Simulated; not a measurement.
# ScCuO2: response to strain, part 2 of 2

Aim: deform ScCuO2 (equal xx and yy strain of +1 %) and compute stress, forces and field gradients with LAPW, PAW and all-electron datasets made for the crystal.

DFT PBEsol; a database cell (COD). «Crystal datasets» are all-electron PAW datasets made for this crystal. Earlier steps stand in the parts before.

## Step 5: Datasets made for this crystal

Input file input.yaml:

```yaml
crystal:
  lattice:
    - [1.6238264754, 0.9375166527, 5.69633]
    - [-1.6238264754, 0.9375166527, 5.69633]
    - [0.0, -1.8750333053, 5.69633]
  atoms:
    - { symbol: Sc, position: [0.5, 0.5, 0.5] }
    - { symbol: Cu, position: [0.0, 0.0, 0.0] }
    - { symbol: O, position: [0.1052, 0.1052, 0.1052] }
    - { symbol: O, position: [0.8948, 0.8948, 0.8948] }
kpoints:
  mp_grid: { grid: [12, 12, 12] }
scf:
  occupations: { method: fermi_dirac, width: 0.05 }
hamiltonian:
  xc: pbesol
  pseudopotentials: { kind: all_electron, datasets: crystal }
output:
  forces: true
  stress: true
  eigenvalues: true
  efg: { contact_densities: true }
```

Started as:

```sh
> dft run input.yaml --threads 1 --pin off --max-ram 4096MiB --backend cpu --events-out ev --progress --plain --runs-dir out
```

What it wrote:

```text
basis.fft_grid_basis auto: the FFT boxes are laid along the combinations [[1, 0, -1], [0, 1, -1], [0, 0, 1]] of the cell's own vectors, 3.248, 3.248 and 5.997 Å long. The dense box has 25×25×48 points. Along the cell's own vectors, as sized, it would have 48×48×48, 3.69 times as many. Of the 12 symmetry operations that the crystal satisfies within crystal.symmetry.tolerance (time reversal apart; of a slab, those that keep its plane) the dense box along the cell's own vectors carries 12, and the one as laid loses 8 of those. basis.fft_grid_basis: typed keeps the cell's own vectors: state it where this run's energies or levels are differenced outside the engine with another run's, or held beside a run that keeps those vectors.
hamiltonian.pseudopotentials.datasets: crystal makes datasets for this crystal and solves the spheres of its atoms anew in each pass: cutoff 540.0 eV, the density's 2160.0 eV; for an error of 0.50 meV an atom under PBE, 2.0 meV for the cell; an energy difference from a run of another recipe may be off by several times the error for the cell, under r2SCAN by more, where some 0.1 meV an atom stays at smaller errors; O in spheres of 0.815 Å, 6 of its electrons in bands; Sc in spheres of 1.074 Å, 11 of its electrons in bands; Cu in spheres of 0.974 Å, 19 of its electrons in bands
Engine: dft
Pseudopotentials: kind: all_electron
Pseudopotential: Sc, paw, valence charge 11, recommended cutoff 540 eV (normal), Koelling and Harmon's equation, gaussian nucleus
Pseudopotential: Cu, paw, valence charge 19, recommended cutoff 540 eV (normal), Koelling and Harmon's equation, gaussian nucleus
Pseudopotential: O, paw, valence charge 6, recommended cutoff 540 eV (normal), Koelling and Harmon's equation, gaussian nucleus
Functional definition: PBEsol
  exchange = pbesol_x
  correlation = pbesol_c
Crystal: 4 atoms, lattice volume = 52.031 Å³
Basis set: ecut = 540 eV, 1479 PW (Γ), FFT grids on a1−a3, a2−a3, a3, exchange–correlation on 50×50×96 points (8 copies of the dense FFT grid, shifted against one another)
Bands: 26, of which v1, the nominal top of the filled ones, is band 21 counted from 1 (20 counted from 0)
Symmetry: 12 space group operations
Space group: R-3m (ITA 166), of the structure as read, at distance tolerance 3.7e-5 Å
k-points: 189 of 1728
Non-local potential: Sc, projectors of the file, l = 0: 2, l = 1: 2, l = 2: 2
Non-local potential: Cu, projectors of the file, l = 0: 2, l = 1: 2, l = 2: 2
Non-local potential: O, projectors of the file, l = 0: 1, l = 1: 1
PAW form: soft (Blöchl's): semilocal exchange-correlation on the pseudo side does not see the compensation charge
PAW one-centre angular grid: Sc, 590 points (default); XC on its mesh's 1875 points in the sphere
PAW one-centre angular grid: Cu, 590 points (default); XC on its mesh's 1811 points in the sphere
PAW one-centre angular grid: O, 110 points (default); XC on its mesh's 1877 points in the sphere
Initial density: superposition of atomic densities (neutral atoms: chi_scale 0, normalization atom)
Initial wavefunctions: pseudopotential atomic-orbital guess
Functional: x = pbesol(κ = 0.804, μ = 0.12345679012345678), c = pbesol(β = 0.046)
iter 1 solved again at ethr=9.93e-2 eV; its pass at ethr=1.00e-1 eV (dr2=4.17e1 eV) is discarded
SCF iter   1: F=—  HF=-69862.640692 eV  |F-HF|=—  |Δ(HF+E_count)|=         —  Δρ=2.81e-1  dr2=4.32e1  ethr=9.93e-2  ⟨swp⟩=2.0  Hψ=23627  notcnv=0
preconditioner: auto → Kerker (q_TF=auto, 2.633 Å⁻¹)  [metal: Δε(μ)=0.004 eV  Ē_g=9.743 eV  σ=0.050 eV  W_gap=0.02  n_scr=16 (ndim 8)  ℏωp=26.2 eV  f_vac=0.000  D(μ)=3.52/eV (n_scr^D=36)]
SCF iter   2: F=—  HF=-69863.235635 eV  |F-HF|=—  |Δ(HF+E_count)|=   5.95e-1  Δρ=2.22e-1  dr2=1.47e1  ethr=9.93e-2  ⟨swp⟩=3.3  Hψ=12014  notcnv=0
preconditioner: auto → none  [insulator: Δε(μ)=3.641 eV  Ē_g=14.801 eV  σ=0.050 eV  W_gap=1.00  n_scr=16 (ndim 8)  ℏωp=29.1 eV  f_vac=0.000  D(μ)=0.00/eV (n_scr^D=0)  ε∞_Penn≈4.9]
SCF iter   3: F=—  HF=-69857.461984 eV  |F-HF|=—  |Δ(HF+E_count)|=    5.77e0  Δρ=7.37e-2  dr2=1.98e0  ethr=3.51e-2  ⟨swp⟩=3.3  Hψ=11904  notcnv=0  defer=20
SCF iter   4: F=—  HF=-69857.124100 eV  |F-HF|=—  |Δ(HF+E_count)|=   3.38e-1  Δρ=3.08e-2  dr2=3.67e-1  ethr=4.72e-3  ⟨swp⟩=3.8  Hψ=11153  notcnv=0  defer=50
SCF iter   5: F=—  HF=-69857.222757 eV  |F-HF|=—  |Δ(HF+E_count)|=   9.87e-2  Δρ=3.65e-2  dr2=8.06e-1  ethr=8.73e-4  ⟨swp⟩=4.7  Hψ=14323  notcnv=0  defer=12
SCF iter   6: F=—  HF=-69857.096788 eV  |F-HF|=—  |Δ(HF+E_count)|=   1.26e-1  Δρ=1.10e-2  dr2=5.80e-2  ethr=8.73e-4  ⟨swp⟩=4.2  Hψ=12172  notcnv=0  defer=4
SCF iter   7: F=—  HF=-69857.089181 eV  |F-HF|=—  |Δ(HF+E_count)|=   7.61e-3  Δρ=4.37e-3  dr2=1.21e-2  ethr=1.38e-4  ⟨swp⟩=3.0  Hψ=11460  notcnv=0  defer=10
iter 8 solved again at ethr=3.77e-8 eV; its pass at ethr=2.87e-5 eV (dr2=1.58e-5 eV) is discarded
SCF iter   8: F=—  HF=-69857.088980 eV  |F-HF|=—  |Δ(HF+E_count)|=   2.01e-4  Δρ=2.38e-4  dr2=1.40e-5  ethr=3.77e-8  ⟨swp⟩=3.7  Hψ=24230  notcnv=0  defer=1
eigensolver tolerance schedule: the retry pair's looser diagonalisation over-reported the residual by 0.13 of it (diagonalisation noise at 0.13 of the residual, at the tolerance the schedule requests for it); recorded, not acted on — ethr = c·dr2/N_el stays at c = 1.0e-1
SCF iter   9: F=—  HF=-69857.088977 eV  |F-HF|=—  |Δ(HF+E_count)|=   2.83e-6  Δρ=1.01e-4  dr2=1.29e-6  ethr=3.32e-8  ⟨swp⟩=3.0  Hψ=9504  notcnv=0
SCF iter  10: F=—  HF=-69857.088978 eV  |F-HF|=—  |Δ(HF+E_count)|=   7.50e-7  Δρ=2.83e-5  dr2=6.77e-7  ethr=3.07e-9  ⟨swp⟩=3.7  Hψ=10749  notcnv=0  defer=1
SCF iter  11: F=-69857.088978 eV  HF=-69857.088978 eV  |F-HF|=2.78e-8  |Δ(HF+E_count)|=   1.48e-7  Δρ=5.44e-6  dr2=2.94e-8  ethr=1.61e-9  ⟨swp⟩=2.9  Hψ=9170  notcnv=0  defer=1
SCF 1 converged in 11 iterations: F = -69857.088980 eV  dr2 = 2.94e-8
  Residual-converged pass: ⟨swp⟩=4.1  Hψ=13987  notcnv=0  max |occ|·‖R‖ = 6.7e-6 eV (tolerance 6.7e-6 eV)  dr2=2.68e-8  dr2_onsite=5.35e-9  max |Δocc| = 5.0e-14
SCF converged after 11 iterations
Free energy (F): -69857.088980 eV
Harris-Foulkes:  -69857.088980 eV  (|F-HF|=2.78e-8)
Internal energy: -69857.088980 eV  (E = F + TS)
E sigma→0 (E₀):  -69857.088980 eV
Past the cutoff: the bands carry plane waves up to 1.75 times it, of which those up to 1.5 times it add -0.000193 eV an atom, each by itself; the spheres take 0.000220 eV an atom off the energy for waves past 1.75 times it
By the cutoff:   a pressure is off by up to 0.007 GPa (1.2 times the spheres' own share and the shells' term, over an atom's volume, and 0.004 GPa: a bound that held against runs at twice the plane waves)
Past the cutoffs: a stress includes 0.0014 GPa for waves and charges beyond them, in addition to the slope of what the spheres take
In the spheres:  the bands' charges fall short by 6.4e-7 e at most (sound up to 1e-3)
Fermi energy:    10.353112 eV
--- Per-component energies (eV) ---
  The terms above E_closure are by the made datasets' own strengths, without shells solved beside the bands.
--- Forces (eV/Å), atoms counted from 1 ---
  atom   1  Sc    -0.00000000    -0.00000000     0.00000000
  atom   2  Cu    -0.00000000    -0.00000000     0.00000000
  atom   3  O     -0.00000000     0.00000000     0.91663945
  atom   4  O      0.00000000    -0.00000000    -0.91663945
  max |Σ_I F_I| component: 3.33e-16 eV/Å
--- Stress (GPa, compression-positive) ---
       -6.062672       0.000000       0.000000
        0.000000      -6.062672       0.000000
        0.000000       0.000000      -3.112242
  P = ⅓ Tr σ = -5.0792 GPa (-50.792 kbar)
--- PAW observables at the nuclei: V_zz in 10²¹ V/m², potentials from the cell's mean, atoms counted from 1 ---
  atom   1  Sc V_zz =    +3.266950   η = 0.0000   by run symmetry: allowed
            electrostatic potential = -2367.157842 V   contact ρ = 48472.998891 e/Å³
  atom   2  Cu V_zz =    -6.235122   η = 0.0000   by run symmetry: allowed
            electrostatic potential = -3754.120662 V   contact ρ = 147323.950526 e/Å³
  atom   3  O  V_zz =    +3.972888   η = 0.0000   by run symmetry: allowed
            electrostatic potential = -622.174976 V   contact ρ = 2143.099712 e/Å³
  atom   4  O  V_zz =    +3.972888   η = 0.0000   by run symmetry: allowed
            electrostatic potential = -622.174976 V   contact ρ = 2143.099712 e/Å³
--- Band table (eV; the first three rows and the last of 189) ---
  k-point 0: bands = ["-101.6506", "-59.3994", "-59.0967", "-59.0967", "-39.4892", "-18.3411", "-18.0185", "-18.0185", "-9.3344", "-8.1276", "2.5770", "4.8431", "4.8431", "6.0515", "6.4241", "7.0467", "7.0467", "7.9707", "7.9707", "8.3769", "8.3769", "11.7908", "12.4366"]
  k-point 1: bands = ["-101.6506", "-59.3994", "-59.0969", "-59.0967", "-39.4856", "-18.3314", "-18.0579", "-18.0250", "-9.2722", "-8.1550", "2.6541", "4.7144", "4.8797", "6.1553", "6.2968", "6.9547", "7.0535", "7.9608", "8.0006", "8.3954", "8.4046", "11.8969", "12.4101"]
  k-point 2: bands = ["-101.6506", "-59.3993", "-59.0975", "-59.0969", "-39.4755", "-18.3053", "-18.1628", "-18.0427", "-9.1042", "-8.2289", "2.8683", "4.4887", "4.9805", "5.8476", "6.3149", "6.7239", "7.1899", "7.9480", "8.0773", "8.4600", "8.4780", "12.1445", "12.3564"]
  k-point 188: bands = ["-101.6506", "-59.3994", "-59.0967", "-59.0967", "-39.4892", "-18.3436", "-18.0185", "-18.0185", "-9.1224", "-8.3950", "3.9035", "4.2489", "5.1272", "5.1272", "6.2448", "6.2448", "6.4975", "7.9758", "7.9758", "9.0598", "9.0598", "12.4017", "12.4017"]
```


Read from it: pressure -5.08 GPa; gap on the k mesh 2.07 eV; largest force 0.917 eV/Å; Vzz Sc1 3.27 (η = 0.00), Cu2 -6.24 (η = 0.00), O3 3.97 (η = 0.00) (10²¹ V/m²).

## Step 6: Side by side

Stress (GPa, compression positive):

| method | xx | yy | zz | yz | xz | xy |
| --- | --- | --- | --- | --- | --- | --- |
| LAPW | -6.06 | -6.06 | -3.11 | 0.00 | 0.00 | 0.00 |
| PAW | -6.08 | -6.08 | -3.20 | 0.00 | 0.00 | 0.00 |
| crystal datasets | -6.06 | -6.06 | -3.11 | 0.00 | 0.00 | 0.00 |

Forces (eV/Å):

| atom | LAPW x | LAPW y | LAPW z | PAW x | PAW y | PAW z | crystal datasets x | crystal datasets y | crystal datasets z |
| --- | --- | --- | --- | --- | --- | --- | --- | --- | --- |
| Sc1 | 0.000 | 0.000 | 0.000 | 0.000 | 0.000 | 0.000 | 0.000 | 0.000 | 0.000 |
| Cu2 | 0.000 | 0.000 | 0.000 | 0.000 | 0.000 | 0.000 | 0.000 | 0.000 | 0.000 |
| O3 | 0.000 | 0.000 | 0.916 | 0.000 | 0.000 | 0.912 | 0.000 | 0.000 | 0.917 |
| O4 | 0.000 | 0.000 | -0.916 | 0.000 | 0.000 | -0.912 | 0.000 | 0.000 | -0.917 |

| method | pressure (GPa) | gap on the k mesh (eV) | largest force (eV/Å) | Vzz Sc1 (10²¹ V/m²) | Vzz Cu2 (10²¹ V/m²) | Vzz O3 (10²¹ V/m²) | SCF cycles, by the record's count |
| --- | --- | --- | --- | --- | --- | --- | --- |
| LAPW | -5.08 | 2.07 | 0.916 | – | – | – | 11 |
| PAW | -5.12 | 2.08 | 0.912 | 3.11 | -6.26 | 4.04 | 7 |
| crystal datasets | -5.08 | 2.07 | 0.917 | 3.27 | -6.24 | 3.97 | 11 |

## Step 7: Outcome

What follows sums up all 2 parts.

| quantity | value |
| --- | --- |
| pressure | LAPW -5.08, PAW -5.12, crystal datasets -5.08 GPa |
| largest shear or deviatoric stress (LAPW) | 1.97 GPa |

The largest part of the stress beyond the pressure is 1.97 GPa in size, in the zz component; the atoms are carried along and not relaxed. No run of the undeformed cell stands beside it, so pressure and stress hold what the given cell had before the change, as far as its symmetry allows. PAW: stress within 0.09 GPa of LAPW, forces within 5 meV/Å. Crystal datasets: stress within 0.01 GPa of LAPW, forces within 1 meV/Å.

Timing: 3 timed runs behind this (inputs of 4 atoms) needed 11 s to 2.7 min of wall time each, on one thread of Intel Xeon Platinum 8488C (Sapphire Rapids). The hosts were shared, and the program was a development build.
